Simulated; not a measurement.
**Al2InN3: energy over volume and cell shape**

How does the energy of Al2InN3 (Cmc2_1, No. 36; 12 atoms in the cell) change over two coordinates at once? A grid of runs gives the map.

Method: DFT LDA, scalar-relativistic, plane waves, PAW.

16 further runs of the same task are left out: 16 set aside as unsound or not needed.

## 1. Starting point

It takes space group Cmc2_1 (No. 36, orthorhombic). Conventional cell: a = 9.760 Å, b = 5.611 Å, c = 5.199 Å, α = 90.00°, β = 90.00°, γ = 90.00°. Al (site symmetry 1) has 4 N at 1.89 to 1.90 Å as nearest neighbours. In (site symmetry m) has 4 N at 2.16 to 2.19 Å as nearest neighbours. Around N (site symmetry 1) lie 3 Al at 1.89 to 1.90 Å and 1 In at 2.16 Å. N (site symmetry m) is surrounded by 2 Al at 1.89 Å and 2 In at 2.17 to 2.19 Å.

Structure file:

```
Al In N
1.0
     4.88002   -2.80552    0.00000
     4.88002    2.80552    0.00000
     0.00000    0.00000    5.19946
Al In N
4 2 6
Direct
  0.00854 0.33490 0.99163
  0.66510 0.99146 0.99163
  0.99146 0.66510 0.49163
  0.33490 0.00854 0.49163
  0.32192 0.67808 0.98638
  0.67808 0.32192 0.48638
  0.03698 0.33358 0.35580
  0.66642 0.96302 0.35580
  0.96302 0.66642 0.85580
  0.33358 0.03698 0.85580
  0.29809 0.70191 0.40676
  0.70191 0.29809 0.90676
```

The structure comes from the Materials Project (structure only).

## 2. Quick check of gap, pressure and forces

Input file input.yaml:

```yaml
crystal:
  lattice:
    - [4.8800190524, -2.8055151375, 0.0]
    - [4.8800190524, 2.8055151375, 0.0]
    - [0.0, 0.0, 5.1994618]
  atoms:
    - { symbol: Al, position: [0.00854286, 0.33490025, 0.99162672] }
    - { symbol: Al, position: [0.66509975, 0.99145714, 0.99162672] }
    - { symbol: Al, position: [0.99145714, 0.66509975, 0.49162672] }
    - { symbol: Al, position: [0.33490025, 0.00854286, 0.49162672] }
    - { symbol: In, position: [0.32191553, 0.67808447, 0.98638376] }
    - { symbol: In, position: [0.67808447, 0.32191553, 0.48638376] }
    - { symbol: "N", position: [0.03698256, 0.33358057, 0.35579997] }
    - { symbol: "N", position: [0.66641943, 0.96301744, 0.35579997] }
    - { symbol: "N", position: [0.96301744, 0.66641943, 0.85579997] }
    - { symbol: "N", position: [0.33358057, 0.03698256, 0.85579997] }
    - { symbol: "N", position: [0.29809134, 0.70190866, 0.40676283] }
    - { symbol: "N", position: [0.70190866, 0.29809134, 0.90676283] }
basis:
  ecutwfc: 520.0
kpoints:
  mp_grid: { grid: [4, 4, 4] }
hamiltonian:
  xc: lda
  pseudopotentials: { kind: paw, paw: { folder: soft_1 } }
scf:
  occupations: { method: gaussian, width: 0.1 }
output:
  forces: true
  stress: true
  eigenvalues: true
```

Started as:

```
dft run input.yaml --threads 4 --pin off --max-ram 8192MiB --backend cpu --events-out ev --progress --plain --runs-dir out
```

Standard output, shortened:

```text
Warning: <dir> the record states the generating functional pbe (its physics header spells it `PBE`), which answers neither for hamiltonian.xc's functional nor for the lda family's — results may be inconsistent (PPs are generated against a specific XC)
[...]
Warning: RAYON_NUM_THREADS=4 ignored (pool sized by the plan → 4); use --threads N
[...]
Pseudopotentials: kind: paw
Pseudopotential: Al, paw, valence charge 3, recommended cutoff 420 eV (normal), <dir>
Pseudopotential: In, paw, valence charge 13, recommended cutoff 420 eV (normal), <dir>
Pseudopotential: N, paw, valence charge 5, recommended cutoff 420 eV (normal), <dir>
Functional definition: SPW92
[...]
Crystal: 12 atoms, lattice volume = 142.371 Å³
Basis set: ecut = 520 eV, 3843 PW (Γ)
Bands: 46, of which v1, the nominal top of the filled ones, is band 34 counted from 1 (33 counted from 0)
[...]
SCF converged after 8 iterations
Free energy (F): -15221.538623 eV
[...]
E sigma→0 (E₀):  -15221.538623 eV
Fermi energy:    9.057913 eV
[...]
--- Forces (eV/Å), atoms counted from 1 ---
  atom   1  Al    -0.00966936     0.00760352     0.00610438
  atom   2  Al     0.00966936     0.00760352     0.00610438
  atom   3  Al     0.00966936    -0.00760352     0.00610438
  atom   4  Al    -0.00966936    -0.00760352     0.00610438
  atom   5  In     0.00000000    -0.01019336     0.03009949
  atom   6  In    -0.00000000     0.01019336     0.03009949
  atom   7  N     -0.14254211     0.08078757     0.04811540
  atom   8  N      0.14254211     0.08078757     0.04811540
[...]
--- Stress (GPa, compression-positive) ---
       -4.605292       0.000000       0.000000
        0.000000      -4.507248      -0.000000
        0.000000      -0.000000      -4.056305
  P = ⅓ Tr σ = -4.3896 GPa (-43.896 kbar)
--- Band table (eV; the first three rows and the last of 21) ---
[...]
```

Wall time 7.1 s (4 threads of Arm Neoverse N1, shared host); peak memory 0.51 GiB.

The probe gives pressure -4.4 GPa, largest force 0.22 eV/Å, gap on this mesh 2.28 eV. By this gap the next run takes a mesh of 6×6×6 and a smearing of 0.02 eV.

[end of part 1 of 4]
